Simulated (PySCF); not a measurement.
# CF3SO2Cl: NMR shifts, electronic excitations and K edges in gas and solvents, part 1 of 2

Aim: compute the NMR shifts, electronic excitations and K edges of CF3SO2Cl (`O=S(=O)(Cl)C(F)(F)F`), and see what a dielectric continuum does where one was used.

Computed with PySCF 2.14.0, with density-fitted response routines of our own, on a single molecule, in the gas phase or a continuum. Atoms are numbered from 0 throughout.

**Experimental background.**

G. Saielli, R. Bini, A. Bagno, Computational 19F NMR. 2. Organic compounds, RSC Adv. 2014, ESI (exp. from Berger-Braun-Kalinowski 1994 and Everett 1995) reports: 19F shift of F5, F6, F7 against CFCl3 (phase not stated) -75.5 ppm.

How close the calculation comes is told below.

### Step 1. The starting structure

8 atoms, charge 0, multiplicity 1; geometry from: GFN2-xTB. The atoms were then displaced at random by about 0.01 Å, so the start is not that level's minimum.

Bonds of the start (Å): O0–S1 1.43, S1–O2 1.42, S1–Cl3 2.02, S1–C4 1.87, C4–F5 1.31, C4–F6 1.33, C4–F7 1.31.

### Step 2. Relaxing the molecule at PBE0-D3(BJ)/def2-SVP

The job: settings as JSON, then the geometry in Å.

```
{"job": {"xc": "PBE0", "basis": "def2-SVP", "d3": "d3bj", "grid": 1, "shake": 0.01, "kind": "geom"}, "charge": 0, "multiplicity": 1}
O      1.462770    -0.277180     1.307570
S      0.937820    -0.130900    -0.019100
O      1.278120    -1.065510    -1.027750
Cl     1.348860     1.728790    -0.691390
C     -0.930120    -0.079050     0.069750
F     -1.344640    -1.242390     0.510240
F     -1.288500     0.872420     0.920000
F     -1.409180     0.174670    -1.121790
```

Started as:

```
OMP_NUM_THREADS=1 python probes_run.py task.json out
```

This one command runs all jobs of the session in turn.

The program printed:

```text
step   0  E = -1344.98298128  max force = 0.031582
step   1  E = -1344.98482627  max force = 0.007994
step   2  E = -1344.98556352  max force = 0.003945
step   3  E = -1344.98571554  max force = 0.001942
step   4  E = -1344.98579764  max force = 0.001539
step   5  E = -1344.98587222  max force = 0.003362
step   6  E = -1344.98591502  max force = 0.002653
step   7  E = -1344.98592889  max force = 0.000696
step   8  E = -1344.98592831  max force = 0.000149
optimisation converged
```

Run time: 38 s. Hardware: 1 thread of AMD EPYC 9R14, shared host; peak memory 0.53 GiB.

The steps of the relaxation:

| step | energy from step 0 (eV) | largest force component (eV/Å) |
| --- | --- | --- |
| 0 | 0.0000 | 1.6240 |
| 1 | -0.0502 | 0.4111 |
| 2 | -0.0703 | 0.2029 |
| 3 | -0.0744 | 0.0999 |
| 4 | -0.0766 | 0.0791 |
| 5 | -0.0787 | 0.1729 |
| 6 | -0.0798 | 0.1364 |
| 7 | -0.0802 | 0.0358 |
| 8 | -0.0802 | 0.0077 |

Distances of close pairs at the start and the end, largest changes first:

| bond | before (Å) | after (Å) | change (Å) |
| --- | --- | --- | --- |
| S1–Cl3 | 2.020 | 2.068 | +0.048 |
| S1–O2 | 1.417 | 1.440 | +0.024 |
| C4–F6 | 1.325 | 1.311 | -0.014 |
| O0–S1 | 1.434 | 1.441 | +0.006 |
| C4–F5 | 1.311 | 1.315 | +0.004 |
| S1–C4 | 1.871 | 1.875 | +0.004 |
| C4–F7 | 1.309 | 1.312 | +0.003 |

The final coordinates are the input of the step that follows.

| at the end point | value |
| --- | --- |
| rotational constants (GHz, main isotopes) | 2.047, 1.336, 1.165 |
| dipole moment (D) | 1.75 |

### Step 3. Shielding tensors: PBE0/pcSseg-1 in benzene

The job: settings as JSON, then the geometry in Å.

```
{"job": {"kind": "nmr", "xc": "PBE0", "basis": "pcSseg-1", "solvent": "benzene", "pop": true}, "charge": 0, "multiplicity": 1}
O      1.325806    -0.177955     1.467253
S      0.953379    -0.116462     0.076932
O      1.411101    -1.053597    -0.916644
Cl     1.301528     1.802009    -0.611273
C     -0.919111    -0.093552    -0.007385
F     -1.327327    -1.294242     0.340337
F     -1.383060     0.804167     0.828604
F     -1.303115     0.180207    -1.231825
```

Level: GIAO PBE0/pcSseg-1 NMR shielding, non-relativistic, IEF-PCM benzene.

The program printed:

```text
coarse grid: 9768 points
cycle   1  E = -1345.0787489414  dE =  2.187e+00  |g| = 1.458e+00  |ddm| = 3.016e+00
cycle   2  E = -1343.7775428517  dE =  1.301e+00  |g| = 3.076e+00  |ddm| = 2.922e+00
cycle   3  E = -1345.4595783162  dE = -1.682e+00  |g| = 2.124e-01  |ddm| = 2.134e+00
cycle   4  E = -1345.4633981457  dE = -3.820e-03  |g| = 1.709e-01  |ddm| = 3.073e-01
cycle   5  E = -1345.4686674784  dE = -5.269e-03  |g| = 1.431e-02  |ddm| = 1.265e-01
cycle   6  E = -1345.4687085977  dE = -4.112e-05  |g| = 4.610e-03  |ddm| = 1.454e-02
cycle   7  E = -1345.4687114371  dE = -2.839e-06  |g| = 2.113e-03  |ddm| = 3.852e-03
final grid: 91928 points
cycle   8  E = -1345.5555976696  dE = -2.953e-05  |g| = 1.078e-02  |ddm| = 1.994e-02
cycle   9  E = -1345.5555578147  dE =  3.985e-05  |g| = 1.797e-02  |ddm| = 2.020e-02
cycle  10  E = -1345.5556176529  dE = -5.984e-05  |g| = 2.370e-03  |ddm| = 1.339e-02
cycle  11  E = -1345.5556186516  dE = -9.987e-07  |g| = 4.722e-04  |ddm| = 1.943e-03
cycle  12  E = -1345.5556186867  dE = -3.506e-08  |g| = 2.681e-04  |ddm| = 5.191e-04
cycle  13  E = -1345.5556186995  dE = -1.279e-08  |g| = 4.485e-05  |ddm| = 1.967e-04
cycle  14  E = -1345.5556186999  dE = -3.843e-10  |g| = 1.274e-05  |ddm| = 4.844e-05
converged SCF energy = -1345.5556186999

GIAO shielding tensors (ppm)
atom      isotropic    diamagn.    paramagn.     s11        s22        s33       span
  0 O       26.320     396.589    -370.269    -86.736     47.532    118.164    204.901
  1 S      150.952    1049.135    -898.183    -35.999     93.099    395.755    431.754
  2 O       27.925     396.587    -368.662    -86.035     52.515    117.294    203.329
  3 Cl     300.240    1145.538    -845.298   -137.887     18.681   1019.925   1157.812
  4 C       58.236     245.626    -187.390     48.608     61.408     64.691     16.083
  5 F      262.615     471.208    -208.593    211.565    236.570    339.709    128.144
  6 F      260.929     471.449    -210.520    213.982    226.988    341.816    127.834
  7 F      260.126     471.432    -211.307    213.264    225.569    341.544    128.280
```

Run time: 12 s. Hardware: 1 thread of AMD EPYC 9R14, shared host; peak memory 0.95 GiB.

Shifts follow as δ = σ(reference) − σ, with reference shieldings (ppm) from runs at the same level and on the same kind of geometry: 13C TMS 184.9, 19F CFCl3 178.7, 17O H2O 338.8, 33S CS2 496. The references are single molecules in the same continuum, so shifts against H2O, NH3, PH3, H3PO4 or CFCl3 are not on the usual liquid scales and can be off by tens of ppm. Atoms listed in one row are averaged.

| atoms | environment | σ (ppm) | δ (ppm) | measured |
| --- | --- | --- | --- | --- |
| C4 | CF3 carbon | 58.2 | 126.6 | – |
| O0, O2 | S=O oxygen | 27.1 | 311.7 | – |
| S1 | sulfonyl sulfur | 151 | 345 | – |
| Cl3 | chlorine bonded to S | 300 | – | – |
| F5, F6, F7 | fluorine of an SCF3 group | 261.2 | -82.5 | -75.5 |

Measured values: G. Saielli, R. Bini, A. Bagno, Computational 19F NMR. 2. Organic compounds, RSC Adv. 2014, ESI (exp. from Berger-Braun-Kalinowski 1994 and Everett 1995), against CFCl3.

Charges from the same density, by scheme (e):

| atoms | Mulliken | IAO | Hirshfeld | ESP fit |
| --- | --- | --- | --- | --- |
| O0, O2 | -0.45 | -0.79 | -0.26 | -0.34 |
| S1 | 0.95 | 1.88 | 0.49 | 0.66 |
| Cl3 | -0.10 | -0.24 | -0.05 | -0.05 |
| C4 | 0.70 | 0.65 | 0.25 | 0.35 |
| F5, F6, F7 | -0.21 | -0.24 | -0.06 | -0.09 |

Mayer bond orders: O0–S1 1.77, S1–O2 1.77, S1–Cl3 0.85, S1–C4 0.71, C4–F5 1.04, C4–F6 1.05, C4–F7 1.04.

### Step 4. NMR shieldings: PBE0/pcSseg-1 in chloroform

Same as in step 3 but for these lines:

```diff
@@ -1,2 +1,2 @@
-{"job": {"kind": "nmr", "xc": "PBE0", "basis": "pcSseg-1", "solvent": "benzene", "pop": true}, "charge": 0, "multiplicity": 1}
+{"job": {"kind": "nmr", "xc": "PBE0", "basis": "pcSseg-1", "solvent": "chloroform", "pop": false}, "charge": 0, "multiplicity": 1}
 O      1.325806    -0.177955     1.467253
```

Method: GIAO PBE0/pcSseg-1 NMR shielding, non-relativistic, IEF-PCM chloroform.

The program printed:

```text
coarse grid: 9768 points
cycle   1  E = -1345.0836352686  dE =  2.182e+00  |g| = 1.452e+00  |ddm| = 3.016e+00
cycle   2  E = -1343.8499243756  dE =  1.234e+00  |g| = 3.014e+00  |ddm| = 2.860e+00
cycle   3  E = -1345.4624152568  dE = -1.612e+00  |g| = 1.955e-01  |ddm| = 2.069e+00
cycle   4  E = -1345.4653731145  dE = -2.958e-03  |g| = 1.610e-01  |ddm| = 2.763e-01
cycle   5  E = -1345.4699554239  dE = -4.582e-03  |g| = 1.285e-02  |ddm| = 1.156e-01
cycle   6  E = -1345.4699881703  dE = -3.275e-05  |g| = 4.262e-03  |ddm| = 1.308e-02
cycle   7  E = -1345.4699906474  dE = -2.477e-06  |g| = 1.795e-03  |ddm| = 3.695e-03
final grid: 91928 points
cycle   8  E = -1345.5568773579  dE = -3.072e-05  |g| = 1.044e-02  |ddm| = 1.977e-02
cycle   9  E = -1345.5568441429  dE =  3.321e-05  |g| = 1.679e-02  |ddm| = 1.910e-02
cycle  10  E = -1345.5568960614  dE = -5.192e-05  |g| = 2.200e-03  |ddm| = 1.242e-02
cycle  11  E = -1345.5568969235  dE = -8.622e-07  |g| = 4.052e-04  |ddm| = 1.820e-03
cycle  12  E = -1345.5568969500  dE = -2.642e-08  |g| = 2.340e-04  |ddm| = 4.504e-04
cycle  13  E = -1345.5568969596  dE = -9.616e-09  |g| = 4.291e-05  |ddm| = 1.710e-04
cycle  14  E = -1345.5568969599  dE = -3.527e-10  |g| = 1.153e-05  |ddm| = 4.454e-05
converged SCF energy = -1345.5568969599

GIAO shielding tensors (ppm)
atom      isotropic    diamagn.    paramagn.     s11        s22        s33       span
  0 O       29.591     396.775    -367.184    -82.728     51.245    120.255    202.984
  1 S      150.508    1049.153    -898.645    -34.359     94.707    391.177    425.536
  2 O       31.192     396.773    -365.581    -81.999     56.215    119.361    201.360
  3 Cl     297.014    1145.505    -848.491   -143.350     14.554   1019.838   1163.188
  4 C       58.118     245.512    -187.394     48.436     61.329     64.590     16.154
  5 F      262.081     471.194    -209.112    211.349    235.554    339.341    127.992
  6 F      260.457     471.432    -210.975    213.886    225.971    341.514    127.628
  7 F      259.627     471.414    -211.787    213.146    224.511    341.226    128.079
```

It took 10 s on 1 thread of AMD EPYC 9R14, shared host; peak memory 0.93 GiB.

In short: σ C4 58.1, O0 30.4, S1 151, Cl3 297 ppm (means over like atoms).

### Step 5. NMR shieldings: WP04/pcSseg-1 in chloroform

Same as in step 4 but for these lines:

```diff
@@ -1,2 +1,2 @@
-{"job": {"kind": "nmr", "xc": "PBE0", "basis": "pcSseg-1", "solvent": "chloroform", "pop": false}, "charge": 0, "multiplicity": 1}
+{"job": {"kind": "nmr", "xc": "WP04", "basis": "pcSseg-1", "solvent": "chloroform", "pop": false}, "charge": 0, "multiplicity": 1}
 O      1.325806    -0.177955     1.467253
```

Level: GIAO WP04/pcSseg-1 NMR shielding, non-relativistic, IEF-PCM chloroform.

The program printed:

```text
coarse grid: 9768 points
cycle   1  E = -1362.1291349445  dE =  2.275e+00  |g| = 1.988e+00  |ddm| = 3.043e+00
cycle   2  E = -1358.8762358840  dE =  3.253e+00  |g| = 4.569e+00  |ddm| = 3.978e+00
cycle   3  E = -1362.7338737397  dE = -3.858e+00  |g| = 5.057e-01  |ddm| = 3.323e+00
cycle   4  E = -1362.7639191941  dE = -3.005e-02  |g| = 3.346e-01  |ddm| = 6.628e-01
cycle   5  E = -1362.7827137095  dE = -1.879e-02  |g| = 7.492e-02  |ddm| = 2.706e-01
cycle   6  E = -1362.7838000873  dE = -1.086e-03  |g| = 1.562e-02  |ddm| = 6.568e-02
cycle   7  E = -1362.7838408234  dE = -4.074e-05  |g| = 6.825e-03  |ddm| = 1.516e-02
cycle   8  E = -1362.7838481860  dE = -7.363e-06  |g| = 2.970e-03  |ddm| = 5.751e-03
final grid: 91928 points
cycle   9  E = -1362.8954863209  dE = -3.474e-05  |g| = 1.033e-02  |ddm| = 1.926e-02
cycle  10  E = -1362.8954144055  dE =  7.192e-05  |g| = 2.243e-02  |ddm| = 1.978e-02
cycle  11  E = -1362.8955036973  dE = -8.929e-05  |g| = 2.275e-03  |ddm| = 1.453e-02
cycle  12  E = -1362.8955046071  dE = -9.098e-07  |g| = 6.005e-04  |ddm| = 1.777e-03
cycle  13  E = -1362.8955046616  dE = -5.446e-08  |g| = 2.680e-04  |ddm| = 5.675e-04
cycle  14  E = -1362.8955046740  dE = -1.240e-08  |g| = 7.412e-05  |ddm| = 2.253e-04
cycle  15  E = -1362.8955046749  dE = -9.150e-10  |g| = 1.478e-05  |ddm| = 4.996e-05
converged SCF energy = -1362.8955046749

GIAO shielding tensors (ppm)
atom      isotropic    diamagn.    paramagn.     s11        s22        s33       span
  0 O       10.947     398.871    -387.924   -100.462     23.629    109.674    210.135
  1 S      117.863    1052.613    -934.750    -73.998     60.423    367.165    441.163
  2 O       12.433     398.869    -386.436    -99.930     28.295    108.934    208.864
  3 Cl     184.837    1149.536    -964.700   -326.480   -144.891   1025.880   1352.360
  4 C       41.986     247.027    -205.042     32.868     44.732     48.357     15.489
  5 F      254.450     473.908    -219.458    199.432    220.658    343.261    143.829
  6 F      254.784     474.168    -219.384    203.448    214.262    346.641    143.193
  7 F      254.092     474.156    -220.064    202.785    212.891    346.599    143.814
```

Run time: 9.9 s. Hardware: 1 thread of AMD EPYC 9R14, shared host; peak memory 0.93 GiB.

Key values: σ C4 42.0, O0 11.7, S1 118, Cl3 185 ppm (means over like atoms).

### Step 6. NMR shieldings: wB97X-D/pcSseg-1 in chloroform

Same as in step 5 but for these lines:

```diff
@@ -1,2 +1,2 @@
-{"job": {"kind": "nmr", "xc": "WP04", "basis": "pcSseg-1", "solvent": "chloroform", "pop": false}, "charge": 0, "multiplicity": 1}
+{"job": {"kind": "nmr", "xc": "wB97X-D", "basis": "pcSseg-1", "solvent": "chloroform", "pop": false}, "charge": 0, "multiplicity": 1}
 O      1.325806    -0.177955     1.467253
```

Method: GIAO wB97X-D/pcSseg-1 NMR shielding, non-relativistic, IEF-PCM chloroform.

The program printed:

```text
coarse grid: 9768 points
cycle   1  E = -1345.6038690154  dE =  2.302e+00  |g| = 1.576e+00  |ddm| = 2.963e+00
cycle   2  E = -1345.0683502864  dE =  5.355e-01  |g| = 2.453e+00  |ddm| = 2.441e+00
cycle   3  E = -1346.0717878236  dE = -1.003e+00  |g| = 1.231e-01  |ddm| = 1.473e+00
cycle   4  E = -1346.0734508810  dE = -1.663e-03  |g| = 8.823e-02  |ddm| = 1.397e-01
cycle   5  E = -1346.0747207482  dE = -1.270e-03  |g| = 1.042e-02  |ddm| = 5.560e-02
cycle   6  E = -1346.0747427425  dE = -2.199e-05  |g| = 3.917e-03  |ddm| = 1.296e-02
cycle   7  E = -1346.0747461078  dE = -3.365e-06  |g| = 9.059e-04  |ddm| = 4.349e-03
final grid: 91928 points
cycle   8  E = -1346.1648024485  dE = -1.129e-04  |g| = 8.126e-03  |ddm| = 2.919e-02
cycle   9  E = -1346.1648048457  dE = -2.397e-06  |g| = 7.534e-03  |ddm| = 1.014e-02
cycle  10  E = -1346.1648129178  dE = -8.072e-06  |g| = 8.454e-04  |ddm| = 4.454e-03
cycle  11  E = -1346.1648130287  dE = -1.109e-07  |g| = 3.685e-04  |ddm| = 7.104e-04
cycle  12  E = -1346.1648130512  dE = -2.245e-08  |g| = 1.264e-04  |ddm| = 2.877e-04
cycle  13  E = -1346.1648130541  dE = -2.968e-09  |g| = 4.474e-05  |ddm| = 1.134e-04
cycle  14  E = -1346.1648130546  dE = -4.604e-10  |g| = 1.272e-05  |ddm| = 4.724e-05
converged SCF energy = -1346.1648130546

GIAO shielding tensors (ppm)
atom      isotropic    diamagn.    paramagn.     s11        s22        s33       span
  0 O       33.750     397.333    -363.583    -77.611     56.202    122.658    200.269
  1 S      146.805    1049.390    -902.584    -38.796     88.584    390.628    429.423
  2 O       35.345     397.334    -361.989    -76.841     61.203    121.674    198.515
  3 Cl     282.980    1145.800    -862.820   -168.704     -9.005   1026.650   1195.354
  4 C       58.464     245.742    -187.278     48.743     61.682     64.968     16.225
  5 F      266.097     471.551    -205.454    213.046    241.092    344.152    131.106
  6 F      264.149     471.787    -207.638    215.353    231.404    345.690    130.336
  7 F      263.345     471.773    -208.428    214.662    229.985    345.390    130.728
```

Wall time 14 s (1 thread of AMD EPYC 9R14, shared host); peak memory 0.99 GiB.

Key values: σ C4 58.5, O0 34.5, S1 147, Cl3 283 ppm (means over like atoms).

### Step 7. Ultraviolet spectrum: PBE0/def2-SVPD

Same as in step 6 but for these lines:

```diff
@@ -1,2 +1,2 @@
-{"job": {"kind": "nmr", "xc": "wB97X-D", "basis": "pcSseg-1", "solvent": "chloroform", "pop": false}, "charge": 0, "multiplicity": 1}
+{"job": {"kind": "uv", "xc": "PBE0", "basis": "def2-SVPD", "dynamic": true, "nstates": 6, "ntriplets": 0}, "charge": 0, "multiplicity": 1}
 O      1.325806    -0.177955     1.467253
```

With the program's defaults for keys left out, this is: TDDFT PBE0/def2-SVPD, vertical, gas phase, core orbitals frozen in the response.

The program printed:

```text
coarse grid: 9768 points
cycle   1  E = -1344.5096711376  dE =  2.132e+00  |g| = 1.383e+00  |ddm| = 3.957e+00
cycle   2  E = -1343.1191032411  dE =  1.391e+00  |g| = 3.073e+00  |ddm| = 3.999e+00
cycle   3  E = -1344.8671667320  dE = -1.748e+00  |g| = 2.430e-01  |ddm| = 2.959e+00
cycle   4  E = -1344.8737429117  dE = -6.576e-03  |g| = 1.783e-01  |ddm| = 4.723e-01
cycle   5  E = -1344.8803670339  dE = -6.624e-03  |g| = 1.781e-02  |ddm| = 1.927e-01
cycle   6  E = -1344.8804378230  dE = -7.079e-05  |g| = 5.167e-03  |ddm| = 2.891e-02
cycle   7  E = -1344.8804422854  dE = -4.462e-06  |g| = 2.615e-03  |ddm| = 6.395e-03
final grid: 91928 points
cycle   8  E = -1345.0347152736  dE = -1.815e-05  |g| = 1.008e-02  |ddm| = 4.791e-02
cycle   9  E = -1345.0346627849  dE =  5.249e-05  |g| = 1.900e-02  |ddm| = 2.659e-02
cycle  10  E = -1345.0347351334  dE = -7.235e-05  |g| = 2.270e-03  |ddm| = 1.783e-02
cycle  11  E = -1345.0347361501  dE = -1.017e-06  |g| = 4.703e-04  |ddm| = 2.454e-03
cycle  12  E = -1345.0347361889  dE = -3.882e-08  |g| = 2.168e-04  |ddm| = 6.673e-04
cycle  13  E = -1345.0347361978  dE = -8.876e-09  |g| = 4.812e-05  |ddm| = 2.272e-04
cycle  14  E = -1345.0347361982  dE = -4.593e-10  |g| = 1.308e-05  |ddm| = 6.768e-05
converged SCF energy = -1345.0347361982

Static polarisability (au): isotropic 58.484, principal 53.040 54.803 67.609

Singlet excitations
state   eV       nm        f      main configurations
  1   5.5628    222.9   0.00334   H->L 0.98
  2   6.1417    201.9   0.00478   H-2->L 0.95
  3   6.3404    195.5   0.06508   H-1->L 0.83, H-4->L 0.13
  4   6.5096    190.5   0.00216   H-3->L 0.96
  5   7.2365    171.3   0.00584   H-5->L 0.93
  6   7.5859    163.4   0.15861   H-4->L 0.76, H-1->L 0.09
```

It took 22 s on 1 thread of AMD EPYC 9R14, shared host; peak memory 0.86 GiB.

Frontier orbitals and where they lie:

| orbital | eV | atoms |
| --- | --- | --- |
| HOMO−3 | -10.95 | O0 39 %, O2 38 %, S1 10 % |
| HOMO−2 | -10.62 | Cl3 82 %, S1 6 % |
| HOMO−1 | -10.35 | O2 23 %, O0 22 %, Cl3 16 % |
| HOMO | -9.97 | Cl3 54 %, O0 22 %, O2 22 % |
| LUMO | -2.72 | Cl3 43 %, S1 26 %, O0 11 % |
| LUMO+1 | -0.30 | S1 38 %, O0 15 %, O2 14 % |
| LUMO+2 | 0.23 | S1 30 %, C4 23 %, O0 14 % |

With each of the 6 states as a Gaussian band of 0.4 eV half-width at 1/e, the curve within the window shown has maxima at 196 nm (ε 2,900), 163 nm (ε 6,500) L/(mol cm). Beyond the last state computed it falls off for lack of states. The curve at chosen wavelengths:

```tsv
nm	ε (L/mol/cm)
157	3676
161	6065
164	6498
168	5018
172	2786
175	1567
179	883
183	1077
186	1575
190	2347
194	2823
197	2828
201	2406
205	1744
209	1115
212	757
216	448
220	282
223	213
227	156
231	116
234	91
238	62
242	40
245	27
249	16
```

Leading natural transition orbitals of singlet state 6: the hole lies on O0, O2 about 34 % each; Cl3 24 %; S1 8 %; the particle on Cl3 41 %; S1 30 %; O0, O2 about 10 % each.

Leading natural transition orbitals of singlet state 1: the hole lies on Cl3 56 %; O0, O2 about 21 % each; the particle on Cl3 41 %; S1 30 %; O0, O2 about 10 % each.

Ground-state properties from the same run:

| property | computed |
| --- | --- |
| dipole moment (D) | 1.78 |
| polarisability (Å³) | 8.67 |
| HOMO–LUMO gap (eV) | 7.26 |
| −ε(HOMO) (eV) | 9.97 |
| C6 with itself (au) | 1630 |

The fields below are evaluated on a grid from the run's orbitals.

Frontier orbitals at PBE0/def2-SVPD, with the share of their density that lies nearest to each atom:

| orbital | energy (eV) | lies on |
| --- | --- | --- |
| HOMO | -9.97 | Cl3 54 %; O0, O2 about 22 % each |
| LUMO | -2.72 | Cl3 42 %; S1 30 %; O0, O2 about 10 % each |

ELF in a plane through or near 4 of the atoms.

Ten even steps from ' ' (0.00) to '@' (0.92):
```
                                                        
                                                        
              ....::::....                              
        ..::--==++****++++--                            
      ..--**##%%%%@@@@@@##**..                          
    ..==**@@@@==::::##@@@@##                            
    ::++##@@%%--%%**::@@%%++                            
    ::++##@@@@**--::**##++..    ....                    
      ::==****####%%%%**==::::------::..                
          ..::--**##==--++%%%%==::::----..              
            ..====..##%%--##@@##::--**++--::..          
            ..--++--....::++==--++%%%%%%@@%%++..        
              ..::--++++==--  ..##%%--**@@%%**..        
                  ........    ::##@@@@%%%%**==          
                              ..==++**++==::..          
                                  ........              
                                                        
                                                        
                                                        
                                                        
```
The map spans 8.4 Å across and 8.5 Å up, centred on the molecule. Atoms in the plane (x, y in Å): S1 (-0.9, -0.3), Cl3 (-1.6, 1.7), C4 (0.9, 0.1), F5 (1.5, -1.1).

On the surface of density 0.002 e/bohr³ the electrostatic potential runs, from the 1st to the 99th percentile, from -0.74 V near O0 to 1.33 V near F5.

(Continued in part 2 of 2.)
